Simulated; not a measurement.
# KYTe2: the effect of exact exchange

The system is KYTe2.

```
Te Y K
1.0
     2.24768    1.29770    8.16702
    -2.24768    1.29770    8.16702
     0.00000   -2.59540    8.16702
Te Y K
2 1 1
Direct
  0.73666 0.73666 0.73666
  0.26334 0.26334 0.26334
  0.00000 0.00000 0.00000
  0.50000 0.50000 0.50000
```

The cell comes from a database or a generator and needn't be the stable form of this composition.

Alike in all runs:

| Item | Value |
| --- | --- |
| Program | unnamed code |
| Task | single point |
| Functional | HSE06 form with a typed share of exact exchange |
| Potentials or basis | built-in PAW |
| Cutoff | 420 eV (not typed: the program's choice for these potentials) |
| k mesh | 4 × 4 × 4 |
| Occupations | fermi-dirac, width 0.05 eV |
| Spin | no spin polarisation |

```csv
exact exchange,gap on the mesh (eV),pressure (GPa),largest force (eV/Å)
0.05,1.45,0.2,0.04
0.1,1.60,0.1,0.05
0.15,?,?,?
0.2,1.90,0.0,0.08
```

Problem. What does the run with exact exchange 0.15 give?

Solution. gap on the mesh 1.75 eV; pressure 0.0 GPa; largest force 0.07 eV/Å.

Worked out: A straight line through the other rows of the gap on the mesh, of slope 3 eV per unit of exact exchange, gives 1.75 eV, against the run's 1.75. A straight line through the other rows of the largest force, of slope 0.271 eV/Å per unit of exact exchange, gives 0.07 eV/Å, against the run's 0.07.

Caveats: spin-orbit coupling is left out, which moves the levels of the heavy elements; the PAW data sets come from PBE, with cores solved anew for the run's functional, which leaves a small shift of forces and pressure; the thresholds are loose for stress.

A k mesh can miss the band edges.

Timing: 4 timed runs behind this (inputs of 4 atoms) took 1.7 to 1.8 min of wall time each, on 2 threads of Arm Neoverse N1. Launch command: `dft run input.yaml --threads 2 --pin off --max-ram 5632MiB --backend cpu --events-out ev --progress --plain --runs-dir out`. The hosts were shared, and the program was a development build.
